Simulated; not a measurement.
# C₂H₄AlN: single points with varied inputs

How do the results and run time of C₂H₄AlN respond when the settings are drawn wide?

Program: an electronic-structure code, Gaussian basis. Level of theory: the settings change from run to run. These are calculated values, not measurements.

1 further run of the same task is left out (it didn't finish).

## (1) The relaxed structure

An earlier PBE0-D4 in a triple-zeta def2 set relaxation fixed the geometry.

8 atoms, charge 0, spin multiplicity 1.

Atoms are counted from 1 here; the program's logs count them from 0.

Bond lengths: C1–N2 1.282 Å, C1–Al4 1.954 Å, C1–H5 1.091 Å, N2–C3 1.485 Å, C3–Al4 1.971 Å, C3–H6 1.093 Å, C3–H7 1.093 Å, Al4–H8 1.598 Å. Angles: N2–C1–Al4 91.8°, N2–C1–H5 118.2°, Al4–C1–H5 150.0°, C1–N2–C3 111.4°, N2–C3–Al4 85.4°, N2–C3–H6 110.1°, N2–C3–H7 109.7°, Al4–C3–H6 121.4°, Al4–C3–H7 120.7°, H6–C3–H7 106.7°, C1–Al4–C3 71.3°, C1–Al4–H8 143.1°, C3–Al4–H8 145.4°.

As a file:

```mol
C2H4AlN
  3D, bonds by distance, orders not assigned

  8  8  0  0  0  0  0  0  0  0999 V2000
   -1.0886    0.5423   -0.5473 C   0  0
   -0.0873    1.1707   -0.0516 N   0  0
    0.9591    0.2325    0.4279 C   0  0
   -0.2833   -1.1901   -0.1362 Al  0  0
   -1.9206    1.1275   -0.9415 H   0  0
    1.1727    0.4163    1.4840 H   0  0
    1.8903    0.4083   -0.1166 H   0  0
   -0.5501   -2.7647   -0.1746 H   0  0
  1  2  8  0
  2  3  8  0
  3  4  8  0
  1  5  8  0
  3  6  8  0
  3  7  8  0
  4  8  8  0
  1  4  8  0
M  END
```

## (2) B2PLYP/def2-mTZVP

Options: the search for lower states set to off.

The input, in.yaml:

```yaml
crystal:
  periodic: [false, false, false]
  atoms:
    - {symbol: C, position_ang: [-1.088633, 0.542326, -0.547326]}
    - {symbol: N, position_ang: [-0.087335, 1.170711, -0.051620]}
    - {symbol: C, position_ang: [0.959130, 0.232547, 0.427940]}
    - {symbol: Al, position_ang: [-0.283312, -1.190065, -0.136162]}
    - {symbol: H, position_ang: [-1.920589, 1.127463, -0.941498]}
    - {symbol: H, position_ang: [1.172666, 0.416270, 1.484012]}
    - {symbol: H, position_ang: [1.890337, 0.408336, -0.116574]}
    - {symbol: H, position_ang: [-0.550064, -2.764688, -0.174571]}
basis:
  gaussian: {orbitals: def2-mTZVP}
hamiltonian: {xc: {name: B2PLYP}}
scf: {lower_state_search: off}
output: {forces: true}
```

Launch:

```
dft run in.yaml --threads 2 --pin off --events-out ev --progress --plain --max-ram 4352MiB
```

What it wrote:

```text
Functional definition: B2PLYP
  name "B2PLYP"
  cite "Grimme, J. Chem. Phys. 124, 034108 (2006) doi:10.1063/1.2148954"
  cite "Becke, Phys. Rev. A 38, 3098 (1988) doi:10.1103/PhysRevA.38.3098"
  cite "Lee, Yang & Parr, Phys. Rev. B 37, 785 (1988) doi:10.1103/PhysRevB.37.785"
  parameter a = 0.53
  parameter c = 0.27
  exchange = (1 - a)*b88_x + a*exact_x
  correlation = (1 - c)*lyp_c + c*(mp2_os + mp2_ss)
these checks for a lower state are left out or cut short: starts, cluster_reference, orbital_swaps, neighbouring_geometries, increment
843 factors; integrals over basis functions are off by at most 1.1e-3 eV
mean field evaluation 1: about -10207.8263 eV, gradient 4.7e1 eV
mean field evaluation 2: about -10207.9155 eV, gradient 4.7e1 eV
mean field evaluation 4: about -10213.2075 eV, gradient 1.1e1 eV
mean field evaluation 8: about -10213.4506 eV, gradient 3.2e-1 eV
mean field evaluation 16: about -10213.4512 eV, gradient 2.3e-4 eV
mean field -10213.45121213 eV, -375.3374091200 hartree, gradient 2.8e-6 eV, S^2 0.000000; 0 other end points of the search recorded, 0 dependent functions left out
8 core orbitals not correlated: weight in the atoms' cores, before any rotation towards them, 1.000 or more for the frozen orbitals, at most 0.000 for the correlated occupied ones
reference -10213.45138092 eV, -375.3374153230 hartree; 10, 10 occupied and 73, 73 virtual orbitals, 843 factors
second order -16.55486252 eV of doubles, -0.00000000 eV of singles
the calculation of the forces begins
Total energy: -10217.92119380 eV, -375.5016779166 hartree
Atom 0 at    -1.088633     0.542326    -0.547326 Å, force    -0.547108    -0.148077    -0.279365 eV/Å
Atom 1 at    -0.087335     1.170711    -0.051620 Å, force     0.259323     0.682837     0.143381 eV/Å
Atom 2 at     0.959130     0.232547     0.427940 Å, force     0.422743    -0.094942     0.187537 eV/Å
Atom 3 at    -0.283312    -1.190065    -0.136162 Å, force    -0.118143    -0.371861    -0.050291 eV/Å
Atom 4 at    -1.920589     1.127463    -0.941498 Å, force     0.070782    -0.100685     0.036673 eV/Å
Atom 5 at     1.172666     0.416270     1.484012 Å, force    -0.016155    -0.005917    -0.090059 eV/Å
Atom 6 at     1.890337     0.408336    -0.116574 Å, force    -0.077738    -0.004640     0.048924 eV/Å
Atom 7 at    -0.550064    -2.764688    -0.174571 Å, force     0.006297     0.043285     0.003200 eV/Å
Dipole moment:    -0.011587    -0.397085    -0.018587 e Å
Checks for a lower state left out: starts, cluster_reference, orbital_swaps, neighbouring_geometries, increment
```

Run time: 4.8 s. Hardware: 2 threads of Arm Neoverse V1, shared host; peak memory 0.36 GiB.

Largest force 0.744 eV/Å, dipole 1.91 D.

## (3) wB97X-V/aug-pcseg-2

Set apart from the defaults: coordinates scaled by 1.12, density fitting with def2-universal-jkfit, a point charge of 0.50 e beside it.

The input, in.yaml:

```yaml
crystal:
  periodic: [false, false, false]
  atoms:
    - {symbol: C, position_ang: [-1.219269, 0.607405, -0.613005]}
    - {symbol: N, position_ang: [-0.097816, 1.311196, -0.057814]}
    - {symbol: C, position_ang: [1.074225, 0.260453, 0.479293]}
    - {symbol: Al, position_ang: [-0.317309, -1.332872, -0.152502]}
    - {symbol: H, position_ang: [-2.151060, 1.262759, -1.054478]}
    - {symbol: H, position_ang: [1.313386, 0.466223, 1.662093]}
    - {symbol: H, position_ang: [2.117178, 0.457336, -0.130563]}
    - {symbol: H, position_ang: [-0.616072, -3.096450, -0.195520]}
basis:
  gaussian: {orbitals: aug-pcseg-2, fitting: {mean_field: def2-universal-jkfit}, point_charges: [{charge: 0.50, position_ang: [4.666, 0.547, 0.772]}]}
hamiltonian: {xc: {name: wB97X-V}}
output: {forces: true}
```

Launched as before.

What it wrote:

```text
Functional definition: wB97X-V
  name "wB97X-V"
  cite "Mardirossian & Head-Gordon, Phys. Chem. Chem. Phys. 16, 9904 (2014) doi:10.1039/C3CP54374A"
  cite "Becke, J. Chem. Phys. 107, 8554 (1997) doi:10.1063/1.475007"
  cite "Vydrov & Van Voorhis, J. Chem. Phys. 133, 244103 (2010) doi:10.1063/1.3521275"
  parameter omega = 0.3/bohr
  parameter cx = 0.167
  parameter cx1 = 0.603
  parameter cx2 = 1.194
  parameter css0 = 0.556
  parameter css1 = -0.257
  parameter cos0 = 1.219
  parameter cos1 = -1.850
  parameter b = 6.0
  parameter c = 0.01
  exchange = spin_sum(e_x_unif_sr(omega)*poly(b97_u_x, 1 - cx, cx1, cx2)) + cx*exact_x_sr(omega) + exact_x_lr(omega)
  correlation = spin_sum(e_c_pw_same_spin*poly(b97_u_same, css0, css1))
      + integral(e_c_pw_opposite_spin*poly(b97_u_opposite, cos0, cos1)) + vv10(b, c)
427 factors; integrals over basis functions are off by at most 1.3e0 eV
427 factors; integrals over basis functions are off by at most 1.7e-2 eV
mean field evaluation 1: about -10215.8897 eV, gradient 4.3e1 eV
mean field evaluation 2: about -10213.1244 eV, gradient 5.7e1 eV
mean field evaluation 4: about -10221.0525 eV, gradient 3.5e0 eV
mean field evaluation 8: about -10221.0990 eV, gradient 1.0e-1 eV
mean field evaluation 16: about -10221.0991 eV, gradient 6.4e-5 eV
mean field -10221.09914439 eV, -375.6184654466 hartree, gradient 3.7e-5 eV, S^2 0.000000; 0 other end points of the search recorded, 0 dependent functions left out
the calculation of the forces begins
reference -10221.09914135 eV, -375.6184653349 hartree; 18, 18 occupied and 262, 262 virtual orbitals, 427 factors
Total energy: -10221.09914135 eV, -375.6184653349 hartree
Atom 0 at    -1.219269     0.607405    -0.613005 Å, force     4.263783     2.194992     2.152041 eV/Å
Atom 1 at    -0.097816     1.311196    -0.057814 Å, force    -2.989856    -4.083001    -1.624179 eV/Å
Atom 2 at     1.074225     0.260453     0.479293 Å, force    -0.632269     0.792762    -0.174636 eV/Å
Atom 3 at    -0.317309    -1.332872    -0.152502 Å, force    -0.020083     1.537535     0.068662 eV/Å
Atom 4 at    -2.151060     1.262759    -1.054478 Å, force     2.591383    -1.605706     1.247097 eV/Å
Atom 5 at     1.313386     0.466223     1.662093 Å, force    -0.809906    -0.450065    -3.007045 eV/Å
Atom 6 at     2.117178     0.457336    -0.130563 Å, force    -2.687815    -0.386534     1.294010 eV/Å
Atom 7 at    -0.616072    -3.096450    -0.195520 Å, force     0.360445     1.973429     0.044731 eV/Å
Dipole moment:    -0.337145    -0.596019    -0.098376 e Å
```

Run time: 17 s. Hardware: 2 threads of Arm Neoverse V1, shared host; peak memory 0.65 GiB.

Largest force 5.315 eV/Å, dipole 3.32 D.

## (4) r2SCAN/def2-TZVPD

This run has density fitting with def2-universal-jkfit, D3(BJ) dispersion.

The input, in.yaml:

```yaml
crystal:
  periodic: [false, false, false]
  atoms:
    - {symbol: C, position_ang: [-1.088633, 0.542326, -0.547326]}
    - {symbol: N, position_ang: [-0.087335, 1.170711, -0.051620]}
    - {symbol: C, position_ang: [0.959130, 0.232547, 0.427940]}
    - {symbol: Al, position_ang: [-0.283312, -1.190065, -0.136162]}
    - {symbol: H, position_ang: [-1.920589, 1.127463, -0.941498]}
    - {symbol: H, position_ang: [1.172666, 0.416270, 1.484012]}
    - {symbol: H, position_ang: [1.890337, 0.408336, -0.116574]}
    - {symbol: H, position_ang: [-0.550064, -2.764688, -0.174571]}
basis:
  gaussian: {orbitals: def2-TZVPD, fitting: {mean_field: def2-universal-jkfit}}
hamiltonian: {xc: {name: r2SCAN}, dispersion: d3bj}
output: {forces: true}
```

Launched as before.

What it wrote:

```text
Warning: the engine holds no damping parameters fitted to this dispersion correction and functional, so the run takes those fitted to r2scan beside the three-body term, which d3bj leaves out (hamiltonian.dispersion, under Limitations)
Functional definition: r2SCAN
  name "r2SCAN"
  cite "Furness, Kaplan, Ning, Perdew & Sun, J. Phys. Chem. Lett. 11, 8208 (2020) doi:10.1021/acs.jpclett.0c02405"
  cite "Furness, Kaplan, Ning, Perdew & Sun, J. Phys. Chem. Lett. 11, 9248 (2020) doi:10.1021/acs.jpclett.0c03077"
  parent r2scan
  parameter k0 = 0.174
  parameter k1 = 0.065
  parameter a1 = 4.9479
  exchange = r2scan_x(k0 = k0, k1 = k1, a1 = a1)
  correlation = r2scan_c
427 factors; integrals over basis functions are off by at most 6.9e-1 eV
mean field evaluation 1: about -10211.9774 eV, gradient 6.5e1 eV
mean field evaluation 2: about -10142.8277 eV, gradient 1.5e2 eV
mean field evaluation 4: about -10222.1585 eV, gradient 1.6e1 eV
mean field evaluation 8: about -10222.7380 eV, gradient 8.8e-2 eV
mean field evaluation 16: about -10222.7469 eV, gradient 5.2e-5 eV
mean field -10222.74690860 eV, -375.6790196643 hartree, gradient 5.3e-5 eV, S^2 0.000000; 0 other end points of the search recorded, 0 dependent functions left out
the calculation of the forces begins
reference -10222.74692480 eV, -375.6790202597 hartree; 18, 18 occupied and 172, 172 virtual orbitals, 427 factors
Total energy: -10222.78497238 eV, -375.6804184826 hartree
Atom 0 at    -1.088633     0.542326    -0.547326 Å, force    -0.315428    -0.155711    -0.162575 eV/Å
Atom 1 at    -0.087335     1.170711    -0.051620 Å, force     0.083132     0.313969     0.058768 eV/Å
Atom 2 at     0.959130     0.232547     0.427940 Å, force     0.201982    -0.203063     0.091944 eV/Å
Atom 3 at    -0.283312    -1.190065    -0.136162 Å, force     0.007345    -0.023737    -0.009627 eV/Å
Atom 4 at    -1.920589     1.127463    -0.941498 Å, force    -0.006769     0.043868    -0.002619 eV/Å
Atom 5 at     1.172666     0.416270     1.484012 Å, force     0.020524     0.033406     0.007530 eV/Å
Atom 6 at     1.890337     0.408336    -0.116574 Å, force     0.016379     0.032011     0.009200 eV/Å
Atom 7 at    -0.550064    -2.764688    -0.174571 Å, force    -0.007165    -0.040743     0.007380 eV/Å
Dipole moment:    -0.019141    -0.335050    -0.020906 e Å
```

Run time: 5.5 s. Hardware: 2 threads of Arm Neoverse V1, shared host; peak memory 0.36 GiB.

Largest force 0.388 eV/Å, dipole 1.62 D.

## (5) wB97M-V/pcseg-2

Options: relativity set to scalar.

in.yaml: that of step 4 with these lines changed.

```diff
@@ -12,4 +12,4 @@
 basis:
-  gaussian: {orbitals: def2-TZVPD, fitting: {mean_field: def2-universal-jkfit}}
-hamiltonian: {xc: {name: r2SCAN}, dispersion: d3bj}
+  gaussian: {orbitals: pcseg-2}
+hamiltonian: {xc: {name: wB97M-V}, pseudopotentials: {relativity: scalar}}
 output: {forces: true}
```

Same command.

What it wrote:

```text
Functional definition: wB97M-V
  name "wB97M-V"
  cite "Mardirossian & Head-Gordon, J. Chem. Phys. 144, 214110 (2016) doi:10.1063/1.4952647"
  cite "Becke, J. Chem. Phys. 107, 8554 (1997) doi:10.1063/1.475007"
  cite "Vydrov & Van Voorhis, J. Chem. Phys. 133, 244103 (2010) doi:10.1063/1.3521275"
  # Of w^i u^j: cxij and so on, Table III.
  parameter omega = 0.3/bohr
  parameter cx = 0.15
  parameter cx01 = 1.007
  parameter cx10 = 0.259
  parameter css00 = 0.443
  parameter css04 = -1.437
  parameter css10 = -4.535
  parameter css20 = -3.390
  parameter css43 = 4.278
  parameter cos00 = 1.000
  parameter cos10 = 1.358
  parameter cos20 = 2.924
  parameter cos21 = -8.812
  parameter cos60 = -1.390
  parameter cos61 = 9.142
  parameter b = 6.0
  parameter c = 0.01
  gx(w, u) = 1 - cx + cx01*u + cx10*w
  gss(w, u) = css00 + css04*u^4 + css10*w + css20*w^2 + css43*w^4*u^3
  gos(w, u) = cos00 + cos10*w + (cos20 + cos21*u)*w^2 + (cos60 + cos61*u)*w^6
  exchange = spin_sum(e_x_unif_sr(omega)*gx(b97_w, b97_u_x)) + cx*exact_x_sr(omega) + exact_x_lr(omega)
  correlation = spin_sum(e_c_pw_mod_same_spin*gss(b97_w, b97_u_same))
      + integral(e_c_pw_mod_opposite_spin*gos(b97_w_opposite, b97_u_opposite)) + vv10(b, c)
943 factors; their error is unknown
239 factors; integrals over basis functions are off by at most 1.2e-5 eV
mean field evaluation 1: about -10230.3890 eV, gradient 4.8e1 eV
mean field evaluation 2: about -10230.1364 eV, gradient 5.1e1 eV
mean field evaluation 4: about -10236.1163 eV, gradient 2.9e0 eV
mean field evaluation 8: about -10236.1363 eV, gradient 4.7e-2 eV
mean field -10236.13631861 eV, -376.1710714064 hartree, gradient 8.1e-5 eV, S^2 0.000000; 0 other end points of the search recorded, 0 dependent functions left out
the calculation of the forces begins
reference -10236.13637589 eV, -376.1710735115 hartree; 18, 18 occupied and 162, 162 virtual orbitals, 943 factors
Total energy: -10236.13637589 eV, -376.1710735115 hartree
Relativity: scalar
Atom 0 at    -1.088633     0.542326    -0.547326 Å, force    -0.047084    -0.032424    -0.022622 eV/Å
Atom 1 at    -0.087335     1.170711    -0.051620 Å, force    -0.165298     0.167894    -0.079888 eV/Å
Atom 2 at     0.959130     0.232547     0.427940 Å, force     0.214342    -0.194372     0.097577 eV/Å
Atom 3 at    -0.283312    -1.190065    -0.136162 Å, force    -0.006479    -0.071321     0.015252 eV/Å
Atom 4 at    -1.920589     1.127463    -0.941498 Å, force     0.107921    -0.065226     0.053234 eV/Å
Atom 5 at     1.172666     0.416270     1.484012 Å, force    -0.030720    -0.019458    -0.124255 eV/Å
Atom 6 at     1.890337     0.408336    -0.116574 Å, force    -0.111873    -0.018567     0.059983 eV/Å
Atom 7 at    -0.550064    -2.764688    -0.174571 Å, force     0.039190     0.233473     0.000719 eV/Å
Dipole moment:    -0.025396    -0.405793    -0.026853 e Å
```

Run time: 11 s. Hardware: 2 threads of Arm Neoverse V1, shared host; peak memory 0.46 GiB.

Largest force 0.305 eV/Å, dipole 1.96 D.

## (6) rPW86-PBE/ANO-RCC-VTZP

This run has charge -1, multiplicity 2, restricted open-shell orbitals, coordinates scaled by 0.92, density fitting with cc-pVTZ-jkfit, high accuracy.

The input, in.yaml:

```yaml
crystal:
  periodic: [false, false, false]
  atoms:
    - {symbol: C, position_ang: [-1.001543, 0.498940, -0.503540]}
    - {symbol: N, position_ang: [-0.080349, 1.077054, -0.047490]}
    - {symbol: C, position_ang: [0.882399, 0.213943, 0.393705]}
    - {symbol: Al, position_ang: [-0.260647, -1.094859, -0.125269]}
    - {symbol: H, position_ang: [-1.766942, 1.037266, -0.866178]}
    - {symbol: H, position_ang: [1.078853, 0.382969, 1.365291]}
    - {symbol: H, position_ang: [1.739110, 0.375669, -0.107249]}
    - {symbol: H, position_ang: [-0.506059, -2.543513, -0.160605]}
basis:
  gaussian: {orbitals: ANO-RCC-VTZP, fitting: {mean_field: cc-pVTZ-jkfit}}
total_charge: -1
magnetization: {spin_polarized: false, initial_magnetization: 1}
hamiltonian: {xc: {name: rPW86-PBE}}
accuracy: high
output: {forces: true}
```

Launched as before.

What it wrote:

```text
Functional definition: rPW86-PBE
  name "rPW86-PBE"
  cite "Murray, Lee & Langreth, J. Chem. Theory Comput. 5, 2754 (2009) doi:10.1021/ct900365q"
  cite "Perdew, Burke & Ernzerhof, Phys. Rev. Lett. 77, 3865 (1996) doi:10.1103/PhysRevLett.77.3865"
  parent pbe
  exchange = rpw86_x
  correlation = pbe_c
478 factors; integrals over basis functions are off by at most 1.2e0 eV
mean field evaluation 1: about -10241.9711 eV, gradient 6.5e1 eV
mean field evaluation 2: about -10241.9764 eV, gradient 6.5e1 eV
mean field evaluation 4: about -10249.4229 eV, gradient 4.1e1 eV
mean field evaluation 8: about -10253.2710 eV, gradient 1.4e0 eV
mean field evaluation 16: about -10253.2755 eV, gradient 2.1e-4 eV
mean field evaluation 32: about -10251.5795 eV, gradient 9.0e0 eV
mean field evaluation 64: about -10220.1532 eV, gradient 5.3e1 eV
mean field -10253.27549716 eV, -376.8009246007 hartree, gradient 5.9e-8 eV, S^2 0.750000; 9 other end points of the search recorded, 0 dependent functions left out
the calculation of the forces begins
reference -10253.27551060 eV, -376.8009250949 hartree; 19, 18 occupied and 161, 162 virtual orbitals, 478 factors
Total energy: -10253.27551060 eV, -376.8009250949 hartree
Relativity: scalar
Atom 0 at    -1.001543     0.498940    -0.503540 Å, force    -7.366159    -4.143520    -3.597859 eV/Å
Atom 1 at    -0.080349     1.077054    -0.047490 Å, force     5.488569     8.156320     2.703357 eV/Å
Atom 2 at     0.882399     0.213943     0.393705 Å, force     1.914800    -1.017085     1.026667 eV/Å
Atom 3 at    -0.260647    -1.094859    -0.125269 Å, force    -0.768003    -3.625216    -0.481388 eV/Å
Atom 4 at    -1.766942     1.037266    -0.866178 Å, force    -3.206480     2.020377    -1.532914 eV/Å
Atom 5 at     1.078853     0.382969     1.365291 Å, force     0.911622     0.571320     3.746984 eV/Å
Atom 6 at     1.739110     0.375669    -0.107249 Å, force     3.399838     0.515499    -1.824488 eV/Å
Atom 7 at    -0.506059    -2.543513    -0.160605 Å, force    -0.374186    -2.477694    -0.040359 eV/Å
Dipole moment:     0.082421     0.388402     0.052526 e Å
```

Wall time 57 s (2 threads of Arm Neoverse V1, shared host); peak memory 0.76 GiB.

Largest force 10.196 eV/Å.

## (7) B97M-V/def2-TZVP

Options: charge +1, multiplicity 2, atoms shaken by 0.03 Å, the search for lower states set to full.

The input, in.yaml:

```yaml
crystal:
  periodic: [false, false, false]
  atoms:
    - {symbol: C, position_ang: [-1.038645, 0.528243, -0.517567]}
    - {symbol: N, position_ang: [-0.111023, 1.185821, -0.090486]}
    - {symbol: C, position_ang: [0.965144, 0.210177, 0.391099]}
    - {symbol: Al, position_ang: [-0.333598, -1.206549, -0.116612]}
    - {symbol: H, position_ang: [-1.902579, 1.103763, -0.944723]}
    - {symbol: H, position_ang: [1.170511, 0.370132, 1.499800]}
    - {symbol: H, position_ang: [1.902062, 0.417662, -0.115451]}
    - {symbol: H, position_ang: [-0.535066, -2.777773, -0.203488]}
basis:
  gaussian: {orbitals: def2-TZVP}
total_charge: 1
magnetization: {spin_polarized: true, initial_magnetization: 1}
hamiltonian: {xc: {name: B97M-V}}
scf: {lower_state_search: full}
```

The command is unchanged.

What it wrote:

```text
Functional definition: B97M-V
  name "B97M-V"
  cite "Mardirossian & Head-Gordon, J. Chem. Phys. 142, 074111 (2015) doi:10.1063/1.4907719"
  cite "Becke, J. Chem. Phys. 107, 8554 (1997) doi:10.1063/1.475007"
  cite "Vydrov & Van Voorhis, J. Chem. Phys. 133, 244103 (2010) doi:10.1063/1.3521275"
  # Of w^i u^j: cxij and so on, Table III.
  parameter cx00 = 1.000
  parameter cx01 = 1.308
  parameter cx02 = 1.901
  parameter cx10 = 0.416
  parameter cx11 = 3.070
  parameter css00 = 1.000
  parameter css02 = -1.855
  parameter css10 = -5.668
  parameter css32 = -20.497
  parameter css42 = -20.364
  parameter cos00 = 1.000
  parameter cos01 = 1.573
  parameter cos03 = -6.298
  parameter cos10 = 2.535
  parameter cos32 = -6.427
  parameter b = 6.0
  parameter c = 0.01
  gx(w, u) = cx00 + cx01*u + cx02*u^2 + (cx10 + cx11*u)*w
  gss(w, u) = css00 + css02*u^2 + css10*w + (css32*w^3 + css42*w^4)*u^2
  gos(w, u) = cos00 + cos01*u + cos03*u^3 + cos10*w + cos32*w^3*u^2
  exchange = spin_sum(e_x_unif_s*gx(b97_w, b97_u_x))
  correlation = spin_sum(e_c_pw_mod_same_spin*gss(b97_w, b97_u_same))
      + integral(e_c_pw_mod_opposite_spin*gos(b97_w_opposite, b97_u_opposite)) + vv10(b, c)
950 factors; their error is unknown
mean field evaluation 1: about -10187.0654 eV, gradient 6.7e1 eV
mean field evaluation 2: about -9850.6662 eV, gradient 1.8e2 eV
mean field evaluation 4: about -10205.5096 eV, gradient 4.3e1 eV
mean field evaluation 8: about -10215.2625 eV, gradient 1.2e0 eV
mean field evaluation 16: about -10215.2563 eV, gradient 3.3e-3 eV
mean field evaluation 32: about -10183.3176 eV, gradient 2.7e1 eV
mean field evaluation 64: about -10215.2615 eV, gradient 9.4e-1 eV
mean field evaluation 96: about -10215.2563 eV, gradient 9.3e-3 eV
mean field -10215.25629719 eV, -375.4037447724 hartree, gradient 3.2e-5 eV, S^2 0.755862; 4 other end points of the search recorded, 0 dependent functions left out
reference -10215.25635622 eV, -375.4037469418 hartree; 18, 17 occupied and 136, 137 virtual orbitals, 950 factors
Total energy: -10215.25635622 eV, -375.4037469418 hartree
```

Wall time 40 s (2 threads of Arm Neoverse V1, shared host); peak memory 0.5 GiB.

⟨S²⟩ 0.756.

(Part 1 of 2 ends here.)
